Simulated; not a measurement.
# C7H3F5: one molecule under many settings

Aim: run C7H3F5 under a spread of inputs, and see what each costs and gives.

Method: the settings change from run to run; program: unnamed code, Gaussian basis.

## 1. The relaxed structure

An earlier PBE0-D4 in a triple-zeta def2 set relaxation fixed the geometry.

SMILES `Cc1c(F)c(F)c(F)c(F)c1F`, 15 atoms, charge 0, spin multiplicity 1.

Atoms are counted from 1 here; the program's logs count them from 0.

Bond lengths: C1–C2 1.495 Å, C1–H13 1.093 Å, C1–H14 1.089 Å, C1–H15 1.089 Å, C2–C3 1.387 Å, C2–C11 1.387 Å, C3–F4 1.331 Å, C3–C5 1.384 Å, C5–F6 1.325 Å, C5–C7 1.385 Å, C7–F8 1.323 Å, C7–C9 1.385 Å, C9–F10 1.325 Å, C9–C11 1.384 Å, C11–F12 1.331 Å. Angles: C2–C1–H13 110.9°, C2–C1–H14 110.7°, C2–C1–H15 110.7°, H13–C1–H14 107.7°, H13–C1–H15 107.7°, H14–C1–H15 109.0°, C1–C2–C3 121.7°, C1–C2–C11 121.7°, C3–C2–C11 116.6°, C2–C3–F4 119.6°, C2–C3–C5 122.4°, F4–C3–C5 118.0°, C3–C5–F6 120.6°, C3–C5–C7 119.4°, F6–C5–C7 119.9°, C5–C7–F8 120.2°, C5–C7–C9 119.7°, F8–C7–C9 120.2° and more.

As a file:

| atom | x (Å) | y (Å) | z (Å) |
| --- | --- | --- | --- |
| C1 | -1.16281 | -1.78419 | -0.70131 |
| C2 | -0.38549 | -0.59437 | -0.23818 |
| C3 | -0.86161 | 0.69732 | -0.40453 |
| F4 | -2.03755 | 0.89306 | -0.99745 |
| C5 | -0.15646 | 1.80924 | 0.02273 |
| F6 | -0.64392 | 3.02787 | -0.15686 |
| C7 | 1.06953 | 1.64016 | 0.64361 |
| F8 | 1.75499 | 2.69265 | 1.05864 |
| C9 | 1.57460 | 0.36422 | 0.82821 |
| F10 | 2.74737 | 0.19697 | 1.42114 |
| C11 | 0.84410 | -0.72650 | 0.38915 |
| F12 | 1.35638 | -1.94023 | 0.58176 |
| H13 | -1.82685 | -2.14737 | 0.08784 |
| H14 | -0.49310 | -2.59935 | -0.97232 |
| H15 | -1.77920 | -1.52947 | -1.56243 |

## 2. PBE-QIDH/def2-TZVPD

The input, in.yaml:

```yaml
crystal:
  periodic: [false, false, false]
  atoms:
    - {symbol: C, position_ang: [-1.162808, -1.784192, -0.701314]}
    - {symbol: C, position_ang: [-0.385487, -0.594375, -0.238179]}
    - {symbol: C, position_ang: [-0.861611, 0.697319, -0.404529]}
    - {symbol: F, position_ang: [-2.037549, 0.893064, -0.997448]}
    - {symbol: C, position_ang: [-0.156459, 1.809240, 0.022728]}
    - {symbol: F, position_ang: [-0.643916, 3.027875, -0.156857]}
    - {symbol: C, position_ang: [1.069529, 1.640162, 0.643607]}
    - {symbol: F, position_ang: [1.754989, 2.692648, 1.058642]}
    - {symbol: C, position_ang: [1.574598, 0.364223, 0.828206]}
    - {symbol: F, position_ang: [2.747367, 0.196974, 1.421141]}
    - {symbol: C, position_ang: [0.844101, -0.726495, 0.389155]}
    - {symbol: F, position_ang: [1.356382, -1.940234, 0.581758]}
    - {symbol: H, position_ang: [-1.826846, -2.147367, 0.087838]}
    - {symbol: H, position_ang: [-0.493103, -2.599345, -0.972319]}
    - {symbol: H, position_ang: [-1.779195, -1.529474, -1.562429]}
basis:
  gaussian: {orbitals: def2-TZVPD}
hamiltonian: {xc: {name: PBE-QIDH}}
```

Launch:

```
$ dft run in.yaml --threads 4 --pin off --events-out ev --progress --plain --max-ram 66560MiB --backend cuda --devices 0, --max-vram 37GiB
```

What it wrote:

```text
Functional definition: PBE-QIDH
  name "PBE-QIDH"
  cite "Brémond, Sancho-García, Pérez-Jiménez & Adamo, J. Chem. Phys. 141, 031101 (2014) doi:10.1063/1.4890314"
  cite "Perdew, Burke & Ernzerhof, Phys. Rev. Lett. 77, 3865 (1996) doi:10.1103/PhysRevLett.77.3865"
  parameter a = 3^(-1/3)
  parameter c = 1/3
  exchange = (1 - a)*pbe_x + a*exact_x
  correlation = (1 - c)*pbe_c + c*(mp2_os + mp2_ss)
3174 factors; integrals over basis functions are off by at most 8.4e-4 eV
mean field evaluation 1: about -20847.5197 eV, gradient 4.5e1 eV
mean field evaluation 2: about -20847.7540 eV, gradient 4.6e1 eV
mean field evaluation 4: about -20851.6569 eV, gradient 7.3e0 eV
mean field evaluation 8: about -20851.7758 eV, gradient 1.2e-1 eV
mean field evaluation 16: about -20851.7758 eV, gradient 2.2e-4 eV
mean field -20851.77581051 eV, -766.2886271951 hartree, gradient 3.9e-6 eV, S^2 0.000000; 0 other end points of the search recorded, 0 dependent functions left out
12 core orbitals not correlated: weight in the atoms' cores, before any rotation towards them, 1.000 or more for the frozen orbitals, at most 0.000 for the correlated occupied ones
reference -20851.77583247 eV, -766.2886280018 hartree; 33, 33 occupied and 441, 441 virtual orbitals, 3174 factors
second order -70.51170323 eV of doubles, -0.00000000 eV of singles
Total energy: -20875.27973354 eV, -767.1523804349 hartree
```

Wall time 9 s (1 × H100 (card shared with other runs) with 4 threads of AMD EPYC 7R13, shared host); peak host memory 3.2 GiB.

## 3. SVWN5/def2-TZVP

Options: atoms shaken by 0.08 Å.

The input, in.yaml:

```yaml
crystal:
  periodic: [false, false, false]
  atoms:
    - {symbol: C, position_ang: [-1.083046, -1.827519, -0.754173]}
    - {symbol: C, position_ang: [-0.393000, -0.562205, -0.196520]}
    - {symbol: C, position_ang: [-0.892120, 0.662807, -0.396903]}
    - {symbol: F, position_ang: [-2.205943, 0.932275, -0.954219]}
    - {symbol: C, position_ang: [-0.120274, 1.750495, 0.103884]}
    - {symbol: F, position_ang: [-0.520076, 3.041375, -0.097138]}
    - {symbol: C, position_ang: [1.107976, 1.709253, 0.567853]}
    - {symbol: F, position_ang: [1.750839, 2.673397, 0.948271]}
    - {symbol: C, position_ang: [1.375746, 0.383882, 0.959489]}
    - {symbol: F, position_ang: [2.791759, 0.152809, 1.462101]}
    - {symbol: C, position_ang: [0.965463, -0.614429, 0.405807]}
    - {symbol: F, position_ang: [1.403061, -1.915753, 0.646078]}
    - {symbol: H, position_ang: [-1.822065, -2.163012, 0.058563]}
    - {symbol: H, position_ang: [-0.562730, -2.628752, -0.914881]}
    - {symbol: H, position_ang: [-1.787445, -1.633327, -1.604167]}
basis:
  gaussian: {orbitals: def2-TZVP}
hamiltonian: {xc: {name: SVWN5}}
output: {forces: true}
```

Same command.

What it wrote:

```text
Functional definition: SVWN5
  name "SVWN5"
  cite "Dirac, Proc. Camb. Phil. Soc. 26, 376 (1930) doi:10.1017/S0305004100016108"
  cite "Slater, Phys. Rev. 81, 385 (1951) doi:10.1103/PhysRev.81.385"
  cite "Vosko, Wilk & Nusair, Can. J. Phys. 58, 1200 (1980) doi:10.1139/p80-159"
  exchange = slater_x
  correlation = vwn5_c
2172 factors; their error is unknown
mean field evaluation 1: about -20729.4841 eV, gradient 8.5e1 eV
mean field evaluation 2: about -20704.7782 eV, gradient 1.3e2 eV
mean field evaluation 4: about -20744.9657 eV, gradient 1.1e1 eV
mean field evaluation 8: about -20745.2232 eV, gradient 2.3e-1 eV
mean field evaluation 16: about -20745.1654 eV, gradient 8.4e-3 eV
mean field -20745.16536623 eV, -762.3707656310 hartree, gradient 3.0e-5 eV, S^2 0.000000; 0 other end points of the search recorded, 0 dependent functions left out
the calculation of the forces begins
reference -20745.16540055 eV, -762.3707668921 hartree; 45, 45 occupied and 345, 345 virtual orbitals, 2172 factors
Total energy: -20745.16540055 eV, -762.3707668921 hartree
Atom 0 at    -1.083046    -1.827519    -0.754173 Å, force    -4.699054     5.470534     2.689829 eV/Å
Atom 1 at    -0.393000    -0.562205    -0.196520 Å, force     1.255249    -2.830703    -1.461381 eV/Å
Atom 2 at    -0.892120     0.662807    -0.396903 Å, force    -2.199370     2.153248    -0.067769 eV/Å
Atom 3 at    -2.205943     0.932275    -0.954219 Å, force     3.617795    -0.775988     1.414881 eV/Å
Atom 4 at    -0.120274     1.750495     0.103884 Å, force    -3.755054     3.126080    -2.889319 eV/Å
Atom 5 at    -0.520076     3.041375    -0.097138 Å, force    -0.529562    -0.976297    -0.099510 eV/Å
Atom 6 at     1.107976     1.709253     0.567853 Å, force    -1.498152    -5.604469     1.294643 eV/Å
Atom 7 at     1.750839     2.673397     0.948271 Å, force     2.900853     4.129424     1.349412 eV/Å
Atom 8 at     1.375746     0.383882     0.959489 Å, force    10.605690     7.167685     4.245164 eV/Å
Atom 9 at     2.791759     0.152809     1.462101 Å, force    -3.227986     0.958284    -0.498455 eV/Å
Atom 10 at     0.965463    -0.614429     0.405807 Å, force    -7.510159   -11.252740    -4.000324 eV/Å
Atom 11 at     1.403061    -1.915753     0.646078 Å, force    -0.278009     2.384034    -0.559932 eV/Å
Atom 12 at    -1.822065    -2.163012     0.058563 Å, force     0.680150     0.341100    -0.635596 eV/Å
Atom 13 at    -0.562730    -2.628752    -0.914881 Å, force     3.908920    -4.571566    -1.102032 eV/Å
Atom 14 at    -1.787445    -1.633327    -1.604167 Å, force     0.728688     0.281373     0.320389 eV/Å
Dipole moment:    -0.268622    -0.250626    -0.159704 e Å
```

Run time: 7.5 s. Hardware: 1 × H100 (card shared with other runs) with 4 threads of AMD EPYC 7R13, shared host.

Largest force 14.108 eV/Å, dipole 1.92 D.

## 4. B3LYP/6-31G*

This run has D3(BJ) dispersion, high accuracy.

The input, in.yaml:

```yaml
crystal:
  periodic: [false, false, false]
  atoms:
    - {symbol: C, position_ang: [-1.162808, -1.784192, -0.701314]}
    - {symbol: C, position_ang: [-0.385487, -0.594375, -0.238179]}
    - {symbol: C, position_ang: [-0.861611, 0.697319, -0.404529]}
    - {symbol: F, position_ang: [-2.037549, 0.893064, -0.997448]}
    - {symbol: C, position_ang: [-0.156459, 1.809240, 0.022728]}
    - {symbol: F, position_ang: [-0.643916, 3.027875, -0.156857]}
    - {symbol: C, position_ang: [1.069529, 1.640162, 0.643607]}
    - {symbol: F, position_ang: [1.754989, 2.692648, 1.058642]}
    - {symbol: C, position_ang: [1.574598, 0.364223, 0.828206]}
    - {symbol: F, position_ang: [2.747367, 0.196974, 1.421141]}
    - {symbol: C, position_ang: [0.844101, -0.726495, 0.389155]}
    - {symbol: F, position_ang: [1.356382, -1.940234, 0.581758]}
    - {symbol: H, position_ang: [-1.826846, -2.147367, 0.087838]}
    - {symbol: H, position_ang: [-0.493103, -2.599345, -0.972319]}
    - {symbol: H, position_ang: [-1.779195, -1.529474, -1.562429]}
basis:
  gaussian: {orbitals: "6-31G*"}
hamiltonian: {xc: {name: B3LYP}, dispersion: d3bj}
accuracy: high
```

Launch:

```
$ dft run in.yaml --threads 4 --pin off --events-out ev --progress --plain --max-ram 66560MiB --backend cpu
```

What it wrote:

```text
Functional definition: B3LYP
  name "B3LYP"
  cite "Stephens, Devlin, Chabalowski & Frisch, J. Phys. Chem. 98, 11623 (1994) doi:10.1021/j100096a001"
  cite "Becke, Phys. Rev. A 38, 3098 (1988) doi:10.1103/PhysRevA.38.3098"
  cite "Lee, Yang & Parr, Phys. Rev. B 37, 785 (1988) doi:10.1103/PhysRevB.37.785"
  cite "Vosko, Wilk & Nusair, Can. J. Phys. 58, 1200 (1980) doi:10.1139/p80-159"
  parameter a0 = 0.2
  parameter ax = 0.72
  parameter ac = 0.81
  exchange = (1 - a0 - ax)*slater_x + ax*b88_x + a0*exact_x
  correlation = (1 - ac)*vwn_rpa_c + ac*lyp_c
4288 factors; integrals over basis functions are off by at most 1.6e-8 eV
mean field evaluation 1: about -20884.9346 eV, gradient 5.1e1 eV
mean field evaluation 2: about -20884.1338 eV, gradient 5.2e1 eV
mean field evaluation 4: about -20889.9609 eV, gradient 3.2e0 eV
mean field evaluation 8: about -20890.1750 eV, gradient 3.3e-1 eV
mean field evaluation 16: about -20890.1752 eV, gradient 7.9e-5 eV
mean field -20890.17524724 eV, -767.6997804666 hartree, gradient 6.0e-8 eV, S^2 0.000000; 0 other end points of the search recorded, 0 dependent functions left out
reference -20890.17528281 eV, -767.6997817739 hartree; 45, 45 occupied and 141, 141 virtual orbitals, 4288 factors
Total energy: -20890.89109544 eV, -767.7260874029 hartree
```

Run time: 11 s. Hardware: 4 threads of AMD EPYC 7R13, shared host; peak memory 1.3 GiB.

## 5. SPW92/aug-cc-pVDZ

Set apart from the defaults: atoms shaken by 0.03 Å, a grid of angular degree 47, relativity set to none.

The input, in.yaml:

```yaml
crystal:
  periodic: [false, false, false]
  atoms:
    - {symbol: C, position_ang: [-1.191344, -1.790208, -0.698768]}
    - {symbol: C, position_ang: [-0.353122, -0.578251, -0.268275]}
    - {symbol: C, position_ang: [-0.837874, 0.749527, -0.421225]}
    - {symbol: F, position_ang: [-2.049622, 0.882631, -1.018625]}
    - {symbol: C, position_ang: [-0.114996, 1.818272, -0.008491]}
    - {symbol: F, position_ang: [-0.664180, 3.112462, -0.183249]}
    - {symbol: C, position_ang: [1.063537, 1.624784, 0.657910]}
    - {symbol: F, position_ang: [1.759692, 2.646008, 1.077313]}
    - {symbol: C, position_ang: [1.563265, 0.363443, 0.819072]}
    - {symbol: F, position_ang: [2.775981, 0.184986, 1.431995]}
    - {symbol: C, position_ang: [0.797957, -0.742108, 0.413696]}
    - {symbol: F, position_ang: [1.399965, -1.943818, 0.611068]}
    - {symbol: H, position_ang: [-1.771284, -2.087610, 0.076543]}
    - {symbol: H, position_ang: [-0.507009, -2.610062, -0.978745]}
    - {symbol: H, position_ang: [-1.772132, -1.482103, -1.591782]}
basis:
  gaussian: {orbitals: aug-cc-pVDZ, final_grid: {core_spheres: 20, valence_spheres: 16, degree: 47}}
hamiltonian: {xc: {name: SPW92}, pseudopotentials: {relativity: none}}
```

Launch:

```
$ dft run in.yaml --threads 4 --pin off --events-out ev --progress --plain --max-ram 66560MiB --backend cuda --devices 0, --max-vram 37GiB
```

What it wrote:

```text
Functional definition: SPW92
  name "SPW92"
  cite "Dirac, Proc. Camb. Phil. Soc. 26, 376 (1930) doi:10.1017/S0305004100016108"
  cite "Slater, Phys. Rev. 81, 385 (1951) doi:10.1103/PhysRev.81.385"
  cite "Perdew & Wang, Phys. Rev. B 45, 13244 (1992) doi:10.1103/PhysRevB.45.13244"
  exchange = slater_x
  correlation = pw_c
2694 factors; their error is unknown
mean field evaluation 1: about -20723.7859 eV, gradient 8.3e1 eV
mean field evaluation 2: about -20692.5631 eV, gradient 1.4e2 eV
mean field evaluation 4: about -20740.2247 eV, gradient 1.4e1 eV
mean field evaluation 8: about -20740.7104 eV, gradient 1.8e-1 eV
mean field evaluation 16: about -20740.5917 eV, gradient 5.3e-3 eV
mean field -20740.59173867 eV, -762.2026879180 hartree, gradient 6.9e-5 eV, S^2 0.000000; 0 other end points of the search recorded, 0 dependent functions left out
reference -20740.59182617 eV, -762.2026911338 hartree; 45, 45 occupied and 258, 258 virtual orbitals, 2694 factors
Total energy: -20740.59182617 eV, -762.2026911338 hartree
```

Run time: 3.8 s. Hardware: 1 × H100 (card shared with other runs) with 4 threads of AMD EPYC 7R13, shared host.

## 6. r2SCAN/cc-pVTZ

This run has coordinates scaled by 1.25, rVV10 dispersion.

The input, in.yaml:

```yaml
crystal:
  periodic: [false, false, false]
  atoms:
    - {symbol: C, position_ang: [-1.453510, -2.230240, -0.876642]}
    - {symbol: C, position_ang: [-0.481859, -0.742969, -0.297724]}
    - {symbol: C, position_ang: [-1.077014, 0.871649, -0.505662]}
    - {symbol: F, position_ang: [-2.546936, 1.116330, -1.246810]}
    - {symbol: C, position_ang: [-0.195574, 2.261550, 0.028410]}
    - {symbol: F, position_ang: [-0.804896, 3.784844, -0.196071]}
    - {symbol: C, position_ang: [1.336912, 2.050202, 0.804508]}
    - {symbol: F, position_ang: [2.193737, 3.365810, 1.323302]}
    - {symbol: C, position_ang: [1.968248, 0.455279, 1.035257]}
    - {symbol: F, position_ang: [3.434209, 0.246217, 1.776426]}
    - {symbol: C, position_ang: [1.055126, -0.908119, 0.486444]}
    - {symbol: F, position_ang: [1.695477, -2.425293, 0.727197]}
    - {symbol: H, position_ang: [-2.283557, -2.684209, 0.109797]}
    - {symbol: H, position_ang: [-0.616379, -3.249182, -1.215398]}
    - {symbol: H, position_ang: [-2.223993, -1.911842, -1.953036]}
basis:
  gaussian: {orbitals: cc-pVTZ}
hamiltonian: {xc: {name: r2SCAN}, dispersion: rvv10}
```

Same command.

What it wrote:

```text
Functional definition: r2SCAN+rVV10
  name "r2SCAN+rVV10"
  cite "Furness, Kaplan, Ning, Perdew & Sun, J. Phys. Chem. Lett. 11, 8208 (2020) doi:10.1021/acs.jpclett.0c02405"
  cite "Furness, Kaplan, Ning, Perdew & Sun, J. Phys. Chem. Lett. 11, 9248 (2020) doi:10.1021/acs.jpclett.0c03077"
  cite "Vydrov & Van Voorhis, J. Chem. Phys. 133, 244103 (2010) doi:10.1063/1.3521275"
  cite "Sabatini, Gorni & de Gironcoli, Phys. Rev. B 87, 041108(R) (2013) doi:10.1103/PhysRevB.87.041108"
  cite "Ning et al., Phys. Rev. B 106, 075422 (2022) doi:10.1103/PhysRevB.106.075422"
  parent "r2scan"
  parameter k0 = 0.174
  parameter k1 = 0.065
  parameter a1 = 4.9479
  exchange = r2scan_x(k0 = k0, k1 = k1, a1 = a1)
  correlation = r2scan_c + rvv10(11.95, 0.0093)
2058 factors; their error is unknown
mean field evaluation 1: about -20859.8179 eV, gradient 5.4e1 eV
mean field evaluation 2: about -20820.0528 eV, gradient 1.6e2 eV
mean field evaluation 4: about -20864.1090 eV, gradient 1.5e1 eV
mean field evaluation 8: about -20864.7224 eV, gradient 3.2e-1 eV
mean field evaluation 16: about -20864.6536 eV, gradient 8.0e-3 eV
mean field -20864.65356368 eV, -766.7618758949 hartree, gradient 3.5e-5 eV, S^2 0.000000; 0 other end points of the search recorded, 0 dependent functions left out
reference -20864.65357474 eV, -766.7618763017 hartree; 45, 45 occupied and 357, 357 virtual orbitals, 2058 factors
Total energy: -20864.65357474 eV, -766.7618763017 hartree
```

It took 6 s on 1 × H100 (card shared with other runs) with 4 threads of AMD EPYC 7R13, shared host.

## 7. r2SCANh/def2-SVPD

Set apart from the defaults: multiplicity 3, D4 dispersion, relativity set to none, high accuracy.

The input, in.yaml:

```yaml
crystal:
  periodic: [false, false, false]
  atoms:
    - {symbol: C, position_ang: [-1.162808, -1.784192, -0.701314]}
    - {symbol: C, position_ang: [-0.385487, -0.594375, -0.238179]}
    - {symbol: C, position_ang: [-0.861611, 0.697319, -0.404529]}
    - {symbol: F, position_ang: [-2.037549, 0.893064, -0.997448]}
    - {symbol: C, position_ang: [-0.156459, 1.809240, 0.022728]}
    - {symbol: F, position_ang: [-0.643916, 3.027875, -0.156857]}
    - {symbol: C, position_ang: [1.069529, 1.640162, 0.643607]}
    - {symbol: F, position_ang: [1.754989, 2.692648, 1.058642]}
    - {symbol: C, position_ang: [1.574598, 0.364223, 0.828206]}
    - {symbol: F, position_ang: [2.747367, 0.196974, 1.421141]}
    - {symbol: C, position_ang: [0.844101, -0.726495, 0.389155]}
    - {symbol: F, position_ang: [1.356382, -1.940234, 0.581758]}
    - {symbol: H, position_ang: [-1.826846, -2.147367, 0.087838]}
    - {symbol: H, position_ang: [-0.493103, -2.599345, -0.972319]}
    - {symbol: H, position_ang: [-1.779195, -1.529474, -1.562429]}
basis:
  gaussian: {orbitals: def2-SVPD}
magnetization: {spin_polarized: true, initial_magnetization: 2}
hamiltonian: {xc: {name: r2SCANh}, dispersion: d4, pseudopotentials: {relativity: none}}
accuracy: high
output: {forces: true}
```

Same command.

What it wrote:

```text
Functional definition: r2SCANh
  name "r2SCANh"
  cite "Bursch, Neugebauer, Ehlert & Grimme, J. Chem. Phys. 156, 134105 (2022) doi:10.1063/5.0086040"
  cite "Furness, Kaplan, Ning, Perdew & Sun, J. Phys. Chem. Lett. 11, 8208 (2020) doi:10.1021/acs.jpclett.0c02405"
  cite "Furness, Kaplan, Ning, Perdew & Sun, J. Phys. Chem. Lett. 11, 9248 (2020) doi:10.1021/acs.jpclett.0c03077"
  parent r2scan
  parameter a = 0.1
  parameter k0 = 0.174
  parameter k1 = 0.065
  parameter a1 = 4.9479
  exchange = (1 - a)*r2scan_x(k0 = k0, k1 = k1, a1 = a1) + a*exact_x
  correlation = r2scan_c
5662 factors; integrals over basis functions are off by at most 3.5e-9 eV
mean field evaluation 1: about -20853.6976 eV, gradient 3.9e1 eV
mean field evaluation 2: about -20845.0418 eV, gradient 5.5e1 eV
mean field evaluation 4: about -20860.3720 eV, gradient 4.5e0 eV
mean field evaluation 8: about -20860.5331 eV, gradient 1.2e0 eV
mean field evaluation 16: about -20861.2521 eV, gradient 3.6e-1 eV
mean field evaluation 32: about -20860.9323 eV, gradient 4.1e0 eV
mean field -20861.25393474 eV, -766.6369418357 hartree, gradient 2.6e-8 eV, S^2 2.076889; 3 other end points of the search recorded, 0 dependent functions left out
the calculation of the forces begins
reference -20861.25394120 eV, -766.6369420733 hartree; 46, 44 occupied and 233, 235 virtual orbitals, 5662 factors
Total energy: -20861.37917280 eV, -766.6415442499 hartree
Atom 0 at    -1.162808    -1.784192    -0.701314 Å, force     0.330683     0.469718     0.046638 eV/Å
Atom 1 at    -0.385487    -0.594375    -0.238179 Å, force    -4.625935    -0.282112    -2.589378 eV/Å
Atom 2 at    -0.861611     0.697319    -0.404529 Å, force    -0.176401     0.397362    -0.066957 eV/Å
Atom 3 at    -2.037549     0.893064    -0.997448 Å, force    -0.112012     0.010347    -0.061568 eV/Å
Atom 4 at    -0.156459     1.809240     0.022728 Å, force    -4.697965     0.441616    -2.367852 eV/Å
Atom 5 at    -0.643916     3.027875    -0.156857 Å, force     0.180789     0.069198     0.096488 eV/Å
Atom 6 at     1.069529     1.640162     0.643607 Å, force     4.621477    -0.567021     2.322038 eV/Å
Atom 7 at     1.754989     2.692648     1.058642 Å, force    -0.010977     0.373773     0.018069 eV/Å
Atom 8 at     1.574598     0.364223     0.828206 Å, force     0.149706    -0.128638     0.087536 eV/Å
Atom 9 at     2.747367     0.196974     1.421141 Å, force     0.082195    -0.005873     0.041855 eV/Å
Atom 10 at     0.844101    -0.726495     0.389155 Å, force     4.677704    -0.208661     2.481020 eV/Å
Atom 11 at     1.356382    -1.940234     0.581758 Å, force    -0.150874    -0.184170    -0.090413 eV/Å
Atom 12 at    -1.826846    -2.147367     0.087838 Å, force    -0.223314    -0.228869     0.235285 eV/Å
Atom 13 at    -0.493103    -2.599345    -0.972319 Å, force     0.118665    -0.206824    -0.032773 eV/Å
Atom 14 at    -1.779195    -1.529474    -1.562429 Å, force    -0.163742     0.050154    -0.119988 eV/Å
Dipole moment:    -0.235904    -0.326751    -0.137462 e Å
```

Run time: 19 s. Hardware: 1 × H100 (card shared with other runs) with 4 threads of AMD EPYC 7R13, shared host; peak host memory 1.8 GiB.

Largest force 5.309 eV/Å, dipole 2.05 D, ⟨S²⟩ 2.077.

(Part 1 of 2 ends here.)
